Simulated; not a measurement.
# GaP2H (triplet): SPW92, PBE, r2SCAN, PBE0, B3LYP over vertical spin and charge gaps and displaced geometries, cc-pVDZ, part 2 of 3

Gaussian basis; cc-pVDZ, all electrons in the functionals. The steps go on from the part before.

## Step 15: r2SCAN, charge 1, quartet

Input file in.yaml:

```yaml
crystal:
  periodic: [false, false, false]
  atoms:
    - {symbol: Ga, position_ang: [0.000000, -0.179040, 1.166689]}
    - {symbol: P, position_ang: [0.000000, 1.060966, -0.874147]}
    - {symbol: P, position_ang: [0.000000, -0.679126, -1.835334]}
    - {symbol: H, position_ang: [0.000000, 0.651058, 2.557459]}
basis:
  gaussian: {orbitals: cc-pVDZ}
total_charge: 1
magnetization: {spin_polarized: true, initial_magnetization: 3}
hamiltonian: {xc: {name: r2SCAN}}
output: {forces: true}
```

Command:

```
> dft run in.yaml --threads 1 --pin off --events-out ev --progress --plain --max-ram 2393MiB
```

Standard output:

```text
Functional definition: r2SCAN
  name "r2SCAN"
  cite "Furness, Kaplan, Ning, Perdew & Sun, J. Phys. Chem. Lett. 11, 8208 (2020) doi:10.1021/acs.jpclett.0c02405"
  cite "Furness, Kaplan, Ning, Perdew & Sun, J. Phys. Chem. Lett. 11, 9248 (2020) doi:10.1021/acs.jpclett.0c03077"
  parent r2scan
  parameter k0 = 0.174
  parameter k1 = 0.065
  parameter a1 = 4.9479
  exchange = r2scan_x(k0 = k0, k1 = k1, a1 = a1)
  correlation = r2scan_c
752 factors; integrals over basis functions are off by at most 8.1e-4 eV
mean field evaluation 1: about -70951.3702 eV, gradient 2.5e1 eV
mean field evaluation 2: about -70897.5659 eV, gradient 7.0e1 eV
mean field evaluation 4: about -70952.7012 eV, gradient 2.1e1 eV
mean field evaluation 8: about -70957.1143 eV, gradient 3.6e0 eV
mean field evaluation 16: about -70957.2831 eV, gradient 1.2e-1 eV
mean field evaluation 32: about -70957.4098 eV, gradient 1.3e-5 eV
mean field evaluation 64: about -70956.7748 eV, gradient 2.9e-1 eV
mean field evaluation 96: about -70957.0910 eV, gradient 2.0e0 eV
mean field evaluation 128: about -70956.7795 eV, gradient 1.1e-2 eV
mean field evaluation 160: about -70957.2965 eV, gradient 8.8e-1 eV
mean field evaluation 192: about -70957.3909 eV, gradient 3.0e-1 eV
mean field -70957.40981845 eV, -2607.6367141681 hartree, gradient 6.3e-7 eV, S^2 3.770300; 12 other end points of the search recorded, 0 dependent functions left out
the calculation of the forces begins
reference -70957.40983128 eV, -2607.6367146398 hartree; 32, 29 occupied and 36, 39 virtual orbitals, 752 factors
WARN: the results are in doubt because the forces break the atoms' symmetry
Total energy: -70957.40983128 eV, -2607.6367146398 hartree
Atom 0 at     0.000000    -0.179040     1.166689 Å, force    -0.006468    -0.719497     1.689196 eV/Å
Atom 1 at     0.000000     1.060966    -0.874147 Å, force    -0.001825     3.176842     0.464663 eV/Å
Atom 2 at     0.000000    -0.679126    -1.835334 Å, force     0.003474    -2.595697    -2.039625 eV/Å
Atom 3 at     0.000000     0.651058     2.557459 Å, force     0.004819     0.138353    -0.114234 eV/Å
Dipole moment:    -0.045030     0.048721    -0.245843 e Å
In doubt: the forces break the atoms' symmetry
```

Wall time 1.8 min (1 thread of Arm Neoverse V2, shared host).

From the report: ⟨S²⟩ of the determinant 3.770 (pure quartet: 3.75). The program marks this result as in doubt; its last lines say why.

From charge 0, triplet: +957.7 kJ/mol.

## Step 16: r2SCAN, displaced geometry v1

Input file in.yaml:

```yaml
crystal:
  periodic: [false, false, false]
  atoms:
    - {symbol: Ga, position_ang: [-0.010385, -0.185200, 1.182026]}
    - {symbol: P, position_ang: [-0.011219, 1.038663, -0.869963]}
    - {symbol: P, position_ang: [0.036745, -0.642119, -1.873763]}
    - {symbol: H, position_ang: [-0.066031, 0.625251, 2.548833]}
basis:
  gaussian: {orbitals: cc-pVDZ}
magnetization: {spin_polarized: true, initial_magnetization: 2}
hamiltonian: {xc: {name: r2SCAN}}
```

Same command.

Standard output (excerpt; [...] marks lines left out):

```text
Functional definition: r2SCAN
  name "r2SCAN"
  cite "Furness, Kaplan, Ning, Perdew & Sun, J. Phys. Chem. Lett. 11, 8208 (2020) doi:10.1021/acs.jpclett.0c02405"
  cite "Furness, Kaplan, Ning, Perdew & Sun, J. Phys. Chem. Lett. 11, 9248 (2020) doi:10.1021/acs.jpclett.0c03077"
  parent r2scan
[...]
752 factors; integrals over basis functions are off by at most 8.6e-4 eV
[...]
mean field -70967.29875263 eV, -2608.0001257964 hartree, gradient 4.1e-5 eV, S^2 2.012902; 4 other end points of the search recorded, 0 dependent functions left out
reference -70967.29876522 eV, -2608.0001262590 hartree; 32, 30 occupied and 36, 38 virtual orbitals, 752 factors
Total energy: -70967.29876522 eV, -2608.0001262590 hartree
```

Run time: 15 s. Hardware: 1 thread of Arm Neoverse V2, shared host.

From the report: ⟨S²⟩ of the determinant 2.013 (pure triplet: 2.00).

From charge 0, triplet: +3.5 kJ/mol.

## Step 17: r2SCAN, displaced geometry v2

Input file in.yaml:

```yaml
crystal:
  periodic: [false, false, false]
  atoms:
    - {symbol: Ga, position_ang: [0.059132, -0.174778, 1.163021]}
    - {symbol: P, position_ang: [-0.105742, 1.073602, -0.866221]}
    - {symbol: P, position_ang: [-0.029122, -0.698914, -1.835588]}
    - {symbol: H, position_ang: [0.053987, 0.576000, 2.575419]}
basis:
  gaussian: {orbitals: cc-pVDZ}
magnetization: {spin_polarized: true, initial_magnetization: 2}
hamiltonian: {xc: {name: r2SCAN}}
```

Launched as before.

Standard output (excerpt; [...] marks lines left out):

```text
Functional definition: r2SCAN
  name "r2SCAN"
  cite "Furness, Kaplan, Ning, Perdew & Sun, J. Phys. Chem. Lett. 11, 8208 (2020) doi:10.1021/acs.jpclett.0c02405"
  cite "Furness, Kaplan, Ning, Perdew & Sun, J. Phys. Chem. Lett. 11, 9248 (2020) doi:10.1021/acs.jpclett.0c03077"
  parent r2scan
[...]
752 factors; integrals over basis functions are off by at most 8.7e-4 eV
[...]
mean field -70967.34066789 eV, -2608.0016661537 hartree, gradient 2.8e-5 eV, S^2 2.014717; 6 other end points of the search recorded, 0 dependent functions left out
reference -70967.34068044 eV, -2608.0016666151 hartree; 32, 30 occupied and 36, 38 virtual orbitals, 752 factors
Total energy: -70967.34068044 eV, -2608.0016666151 hartree
```

Wall time 18 s (1 thread of Arm Neoverse V2, shared host).

From the report: ⟨S²⟩ of the determinant 2.015 (pure triplet: 2.00).

From charge 0, triplet: -0.5 kJ/mol.

## Step 18: PBE0, charge 0, triplet

Input file in.yaml:

```yaml
crystal:
  periodic: [false, false, false]
  atoms:
    - {symbol: Ga, position_ang: [0.000000, -0.179040, 1.166689]}
    - {symbol: P, position_ang: [0.000000, 1.060966, -0.874147]}
    - {symbol: P, position_ang: [0.000000, -0.679126, -1.835334]}
    - {symbol: H, position_ang: [0.000000, 0.651058, 2.557459]}
basis:
  gaussian: {orbitals: cc-pVDZ}
magnetization: {spin_polarized: true, initial_magnetization: 2}
hamiltonian: {xc: {name: PBE0}}
output: {forces: true, orbitals: {seedname: orbitals}}
```

Launched as before.

Standard output:

```text
Functional definition: PBE0
  name "PBE0"
  cite "Adamo & Barone, J. Chem. Phys. 110, 6158 (1999) doi:10.1063/1.478522"
  cite "Perdew, Burke & Ernzerhof, Phys. Rev. Lett. 77, 3865 (1996) doi:10.1103/PhysRevLett.77.3865"
  parent pbe
  parameter a = 0.25
  parameter kappa = 0.804
  parameter beta = 0.06672455060314922
  exchange = (1 - a)*pbe_x(kappa = kappa, mu = beta*pi^2/3) + a*exact_x
  correlation = pbe_c(beta = beta)
752 factors; integrals over basis functions are off by at most 8.1e-4 eV
mean field evaluation 1: about -70954.3613 eV, gradient 9.5e0 eV
mean field evaluation 2: about -70954.4839 eV, gradient 9.1e0 eV
mean field evaluation 4: about -70955.0959 eV, gradient 1.3e0 eV
mean field evaluation 8: about -70955.1987 eV, gradient 6.7e-2 eV
mean field evaluation 16: about -70955.1992 eV, gradient 7.0e-4 eV
mean field evaluation 32: about -70954.1315 eV, gradient 4.2e0 eV
mean field -70955.19916280 eV, -2607.5554740715 hartree, gradient 1.4e-5 eV, S^2 2.013408; 4 other end points of the search recorded, 0 dependent functions left out
the calculation of the forces begins
reference -70955.19919032 eV, -2607.5554750829 hartree; 32, 30 occupied and 36, 38 virtual orbitals, 752 factors
Total energy: -70955.19919032 eV, -2607.5554750829 hartree
Atom 0 at     0.000000    -0.179040     1.166689 Å, force     0.000000    -0.061999     0.103256 eV/Å
Atom 1 at     0.000000     1.060966    -0.874147 Å, force     0.000000     0.554492     0.203342 eV/Å
Atom 2 at     0.000000    -0.679126    -1.835334 Å, force     0.000000    -0.516701    -0.342471 eV/Å
Atom 3 at     0.000000     0.651058     2.557459 Å, force     0.000000     0.024208     0.035873 eV/Å
Dipole moment:     0.000000    -0.059789     0.179134 e Å
```

Run time: 8 s. Hardware: 1 thread of Arm Neoverse V2, shared host.

From the report: ⟨S²⟩ of the determinant 2.013 (pure triplet: 2.00).

## Step 19: PBE0, charge 0, singlet

Edit in.yaml of step 18 so:

```diff
@@ -9,4 +9,4 @@
   gaussian: {orbitals: cc-pVDZ}
-magnetization: {spin_polarized: true, initial_magnetization: 2}
+magnetization: {spin_polarized: true, initial_magnetization: 0}
 hamiltonian: {xc: {name: PBE0}}
-output: {forces: true, orbitals: {seedname: orbitals}}
+output: {orbitals: {seedname: orbitals}}
```

Same command.

Standard output (excerpt; [...] marks lines left out):

```text
Functional definition: PBE0
  name "PBE0"
  cite "Adamo & Barone, J. Chem. Phys. 110, 6158 (1999) doi:10.1063/1.478522"
  cite "Perdew, Burke & Ernzerhof, Phys. Rev. Lett. 77, 3865 (1996) doi:10.1103/PhysRevLett.77.3865"
  parent pbe
[...]
752 factors; integrals over basis functions are off by at most 8.1e-4 eV
[...]
mean field -70955.09741633 eV, -2607.5517349577 hartree, gradient 2.5e-5 eV, S^2 1.017493; 9 other end points of the search recorded, 0 dependent functions left out
reference -70955.09744393 eV, -2607.5517359721 hartree; 31, 31 occupied and 37, 37 virtual orbitals, 752 factors
Total energy: -70955.09744393 eV, -2607.5517359721 hartree
```

Run time: 21 s. Hardware: 1 thread of Arm Neoverse V2, shared host.

From the report: ⟨S²⟩ of the determinant 1.017 (pure singlet: 0.00). The determinant is far from a pure spin state, so its energy mixes those of several spin states (harmless only where they are near-degenerate, as at dissociation).

From charge 0, triplet: +9.8 kJ/mol.

Orbitals, density, ELF and potential are computed afterwards from the orbital file.

Frontier orbitals at PBE0/cc-pVDZ (alpha spin), with the share of their density that lies nearest to each atom:

```
orbital  energy (eV)                     lies on
   HOMO        -5.71  Ga1 58 %; P2 23 %; H4 16 %
   LUMO        -2.83  P3 53 %; P2 25 %; Ga1 19 %
```

ELF in a plane through or near 4 of the atoms.

Ten even steps from '0' (0.00) to '9' (1.00):
```
0000000000000000000000000000
0000000000000023321000000000
0000001111000147764100000000
0000134664200379987310000000
0002367887410489987410000000
0015789998721565455420000000
0136899888721432123432100000
0258985434731214632578741000
0358981782532226452899996000
0258983334654326642999997100
0146787458745741225999998100
0024565677222872237999997000
0001122462672685225999984000
0000001574222884101578730000
0000001578647873100134200000
0000001589999862000000000000
0000001579999751000000000000
0000000357776420000000000000
0000000124443100000000000000
0000000000000000000000000000
```
The map spans 9.9 Å across and 7.2 Å up, centred on the molecule. Atoms in the plane (x, y in Å): Ga1 (0.8, 0.5), P2 (-1.0, -1.0), P3 (-2.2, 0.6), H4 (2.3, -0.1).

log10 of the density (e/Å³) in the same plane.

Values, 10 rows by 14 columns:
```
-4.0 -4.0 -3.9 -3.7 -3.4 -3.4 -3.2 -3.0 -2.9 -3.1 -3.4 -4.0 -4.0 -4.0
-4.0 -3.6 -2.8 -2.4 -2.2 -2.3 -2.4 -2.1 -2.1 -2.3 -2.7 -3.3 -4.0 -4.0
-3.7 -2.7 -1.9 -1.3 -1.1 -1.4 -1.7 -1.3 -1.2 -1.5 -2.1 -2.8 -3.5 -4.0
-3.2 -2.1 -1.1 -0.4 -0.2 -0.6 -1.1 -0.6 -0.3 -0.7 -1.4 -2.1 -2.8 -3.7
-2.9 -1.8 -0.7  0.2  1.6 -0.2 -0.7  0.3  1.9  0.1 -0.4 -1.1 -2.2 -3.2
-3.1 -2.0 -1.1 -0.4 -0.1  0.0 -0.2 -0.3  0.1 -0.3  0.1 -0.9 -2.0 -3.1
-3.6 -2.5 -1.8 -1.1 -0.4  1.0  0.8 -0.4 -1.0 -1.1 -1.0 -1.5 -2.4 -3.4
-4.0 -3.4 -2.5 -1.6 -0.7 -0.1 -0.2 -0.8 -1.6 -2.1 -2.2 -2.4 -3.1 -4.0
-4.0 -4.0 -3.1 -2.2 -1.4 -0.9 -1.0 -1.5 -2.3 -2.9 -3.1 -3.4 -4.0 -4.0
-4.0 -4.0 -4.0 -3.0 -2.3 -2.0 -2.1 -2.4 -3.2 -3.8 -4.0 -4.0 -4.0 -4.0
```
The map spans 9.9 Å across and 7.2 Å up, centred on the molecule. Atoms in the plane (x, y in Å): Ga1 (0.8, 0.5), P2 (-1.0, -1.0), P3 (-2.2, 0.6), H4 (2.3, -0.1).

On the surface of density 0.002 e/bohr³ the electrostatic potential runs from -0.36 V near P2 to 2.21 V near Ga1.

The spin density lies nearest to P3 45 % (beta excess); Ga1 37 %; P2 11 %; H4 7 %.

## Step 20: PBE0, charge 0, quintet

Edit in.yaml of step 19 so:

```diff
@@ -9,4 +9,4 @@
   gaussian: {orbitals: cc-pVDZ}
-magnetization: {spin_polarized: true, initial_magnetization: 0}
+magnetization: {spin_polarized: true, initial_magnetization: 4}
 hamiltonian: {xc: {name: PBE0}}
-output: {orbitals: {seedname: orbitals}}
+output: {forces: true, orbitals: {seedname: orbitals}}
```

The command is unchanged.

Standard output:

```text
Functional definition: PBE0
  name "PBE0"
  cite "Adamo & Barone, J. Chem. Phys. 110, 6158 (1999) doi:10.1063/1.478522"
  cite "Perdew, Burke & Ernzerhof, Phys. Rev. Lett. 77, 3865 (1996) doi:10.1103/PhysRevLett.77.3865"
  parent pbe
  parameter a = 0.25
  parameter kappa = 0.804
  parameter beta = 0.06672455060314922
  exchange = (1 - a)*pbe_x(kappa = kappa, mu = beta*pi^2/3) + a*exact_x
  correlation = pbe_c(beta = beta)
752 factors; integrals over basis functions are off by at most 8.1e-4 eV
mean field evaluation 1: about -70952.2230 eV, gradient 8.4e0 eV
mean field evaluation 2: about -70952.5537 eV, gradient 6.2e0 eV
mean field evaluation 4: about -70952.8538 eV, gradient 5.1e-1 eV
mean field evaluation 8: about -70952.9490 eV, gradient 7.5e-2 eV
mean field evaluation 16: about -70952.9491 eV, gradient 6.4e-5 eV
mean field evaluation 32: about -70952.9491 eV, gradient 1.0e-5 eV
mean field -70952.94913408 eV, -2607.4727870412 hartree, gradient 1.0e-5 eV, S^2 6.013722; 2 other end points of the search recorded, 0 dependent functions left out
the calculation of the forces begins
reference -70952.94916294 eV, -2607.4727881019 hartree; 33, 29 occupied and 35, 39 virtual orbitals, 752 factors
Total energy: -70952.94916294 eV, -2607.4727881019 hartree
Atom 0 at     0.000000    -0.179040     1.166689 Å, force    -0.000000     0.212423     0.437224 eV/Å
Atom 1 at     0.000000     1.060966    -0.874147 Å, force    -0.000000     4.550786     2.708758 eV/Å
Atom 2 at     0.000000    -0.679126    -1.835334 Å, force     0.000000    -4.754638    -3.177606 eV/Å
Atom 3 at     0.000000     0.651058     2.557459 Å, force     0.000000    -0.008572     0.031623 eV/Å
Dipole moment:     0.000000     0.005430     0.239294 e Å
```

It took 7.5 s on 1 thread of Arm Neoverse V2, shared host.

From the report: ⟨S²⟩ of the determinant 6.014 (pure quintet: 6.00).

From charge 0, triplet: +217.1 kJ/mol.

## Step 21: PBE0, charge 1, doublet

Edit in.yaml of step 20 so:

```diff
@@ -9,4 +9,5 @@
   gaussian: {orbitals: cc-pVDZ}
-magnetization: {spin_polarized: true, initial_magnetization: 4}
+total_charge: 1
+magnetization: {spin_polarized: true, initial_magnetization: 1}
 hamiltonian: {xc: {name: PBE0}}
-output: {forces: true, orbitals: {seedname: orbitals}}
+output: {orbitals: {seedname: orbitals}}
```

Same command.

Standard output (excerpt; [...] marks lines left out):

```text
Functional definition: PBE0
  name "PBE0"
  cite "Adamo & Barone, J. Chem. Phys. 110, 6158 (1999) doi:10.1063/1.478522"
  cite "Perdew, Burke & Ernzerhof, Phys. Rev. Lett. 77, 3865 (1996) doi:10.1103/PhysRevLett.77.3865"
  parent pbe
[...]
752 factors; integrals over basis functions are off by at most 8.1e-4 eV
[...]
mean field -70947.52455523 eV, -2607.2734374453 hartree, gradient 1.1e-5 eV, S^2 0.786058; 7 other end points of the search recorded, 0 dependent functions left out
reference -70947.52458218 eV, -2607.2734384356 hartree; 31, 30 occupied and 37, 38 virtual orbitals, 752 factors
Total energy: -70947.52458218 eV, -2607.2734384356 hartree
```

Wall time 18 s (1 thread of Arm Neoverse V2, shared host).

From the report: ⟨S²⟩ of the determinant 0.786 (pure doublet: 0.75).

From charge 0, triplet: +740.5 kJ/mol.

## Step 22: PBE0, charge 1, quartet

Edit in.yaml of step 21 so:

```diff
@@ -10,4 +10,4 @@
 total_charge: 1
-magnetization: {spin_polarized: true, initial_magnetization: 1}
+magnetization: {spin_polarized: true, initial_magnetization: 3}
 hamiltonian: {xc: {name: PBE0}}
-output: {orbitals: {seedname: orbitals}}
+output: {forces: true, orbitals: {seedname: orbitals}}
```

Same command.

Standard output:

```text
Functional definition: PBE0
  name "PBE0"
  cite "Adamo & Barone, J. Chem. Phys. 110, 6158 (1999) doi:10.1063/1.478522"
  cite "Perdew, Burke & Ernzerhof, Phys. Rev. Lett. 77, 3865 (1996) doi:10.1103/PhysRevLett.77.3865"
  parent pbe
  parameter a = 0.25
  parameter kappa = 0.804
  parameter beta = 0.06672455060314922
  exchange = (1 - a)*pbe_x(kappa = kappa, mu = beta*pi^2/3) + a*exact_x
  correlation = pbe_c(beta = beta)
752 factors; integrals over basis functions are off by at most 8.1e-4 eV
mean field evaluation 1: about -70940.2772 eV, gradient 2.2e1 eV
mean field evaluation 2: about -70915.9216 eV, gradient 5.5e1 eV
mean field evaluation 4: about -70942.6587 eV, gradient 1.5e1 eV
mean field evaluation 8: about -70945.1020 eV, gradient 7.4e-1 eV
mean field evaluation 16: about -70945.1971 eV, gradient 3.3e-2 eV
mean field evaluation 32: about -70945.1978 eV, gradient 1.2e-3 eV
mean field evaluation 64: about -70944.5816 eV, gradient 6.0e-1 eV
mean field evaluation 96: about -70945.2788 eV, gradient 4.8e-4 eV
mean field evaluation 128: about -70945.1490 eV, gradient 2.2e-4 eV
mean field evaluation 160: about -70945.1978 eV, gradient 4.2e-3 eV
mean field evaluation 192: about -70944.7251 eV, gradient 8.6e-1 eV
mean field evaluation 224: about -70944.9387 eV, gradient 4.0e0 eV
mean field -70945.34289178 eV, -2607.1932627924 hartree, gradient 8.2e-6 eV, S^2 3.766981; 17 other end points of the search recorded, 0 dependent functions left out
the calculation of the forces begins
reference -70945.34291949 eV, -2607.1932638106 hartree; 32, 29 occupied and 36, 39 virtual orbitals, 752 factors
WARN: the results are in doubt because the forces break the atoms' symmetry
Total energy: -70945.34291949 eV, -2607.1932638106 hartree
Atom 0 at     0.000000    -0.179040     1.166689 Å, force    -0.010128    -0.711655     1.791539 eV/Å
Atom 1 at     0.000000     1.060966    -0.874147 Å, force    -0.002858     3.135492     0.325562 eV/Å
Atom 2 at     0.000000    -0.679126    -1.835334 Å, force     0.005439    -2.511735    -1.967557 eV/Å
Atom 3 at     0.000000     0.651058     2.557459 Å, force     0.007547     0.087899    -0.149544 eV/Å
Dipole moment:    -0.039207     0.032832    -0.294083 e Å
In doubt: the forces break the atoms' symmetry
```

It took 58 s on 1 thread of Arm Neoverse V2, shared host.

From the report: ⟨S²⟩ of the determinant 3.767 (pure quartet: 3.75). The program marks this result as in doubt; its last lines say why.

From charge 0, triplet: +951.0 kJ/mol.

## Step 23: PBE0, displaced geometry v1

Input file in.yaml:

```yaml
crystal:
  periodic: [false, false, false]
  atoms:
    - {symbol: Ga, position_ang: [-0.010385, -0.185200, 1.182026]}
    - {symbol: P, position_ang: [-0.011219, 1.038663, -0.869963]}
    - {symbol: P, position_ang: [0.036745, -0.642119, -1.873763]}
    - {symbol: H, position_ang: [-0.066031, 0.625251, 2.548833]}
basis:
  gaussian: {orbitals: cc-pVDZ}
magnetization: {spin_polarized: true, initial_magnetization: 2}
hamiltonian: {xc: {name: PBE0}}
output: {orbitals: {seedname: orbitals}}
```

Launched as before.

Standard output (excerpt; [...] marks lines left out):

```text
Functional definition: PBE0
  name "PBE0"
  cite "Adamo & Barone, J. Chem. Phys. 110, 6158 (1999) doi:10.1063/1.478522"
  cite "Perdew, Burke & Ernzerhof, Phys. Rev. Lett. 77, 3865 (1996) doi:10.1103/PhysRevLett.77.3865"
  parent pbe
[...]
752 factors; integrals over basis functions are off by at most 8.6e-4 eV
[...]
mean field -70955.16441849 eV, -2607.5541972415 hartree, gradient 2.4e-5 eV, S^2 2.012109; 4 other end points of the search recorded, 0 dependent functions left out
reference -70955.16444617 eV, -2607.5541982589 hartree; 32, 30 occupied and 36, 38 virtual orbitals, 752 factors
Total energy: -70955.16444617 eV, -2607.5541982589 hartree
```

It took 6.5 s on 1 thread of Arm Neoverse V2, shared host.

From the report: ⟨S²⟩ of the determinant 2.012 (pure triplet: 2.00).

From charge 0, triplet: +3.4 kJ/mol.

(Part 2 of 3 ends here.)
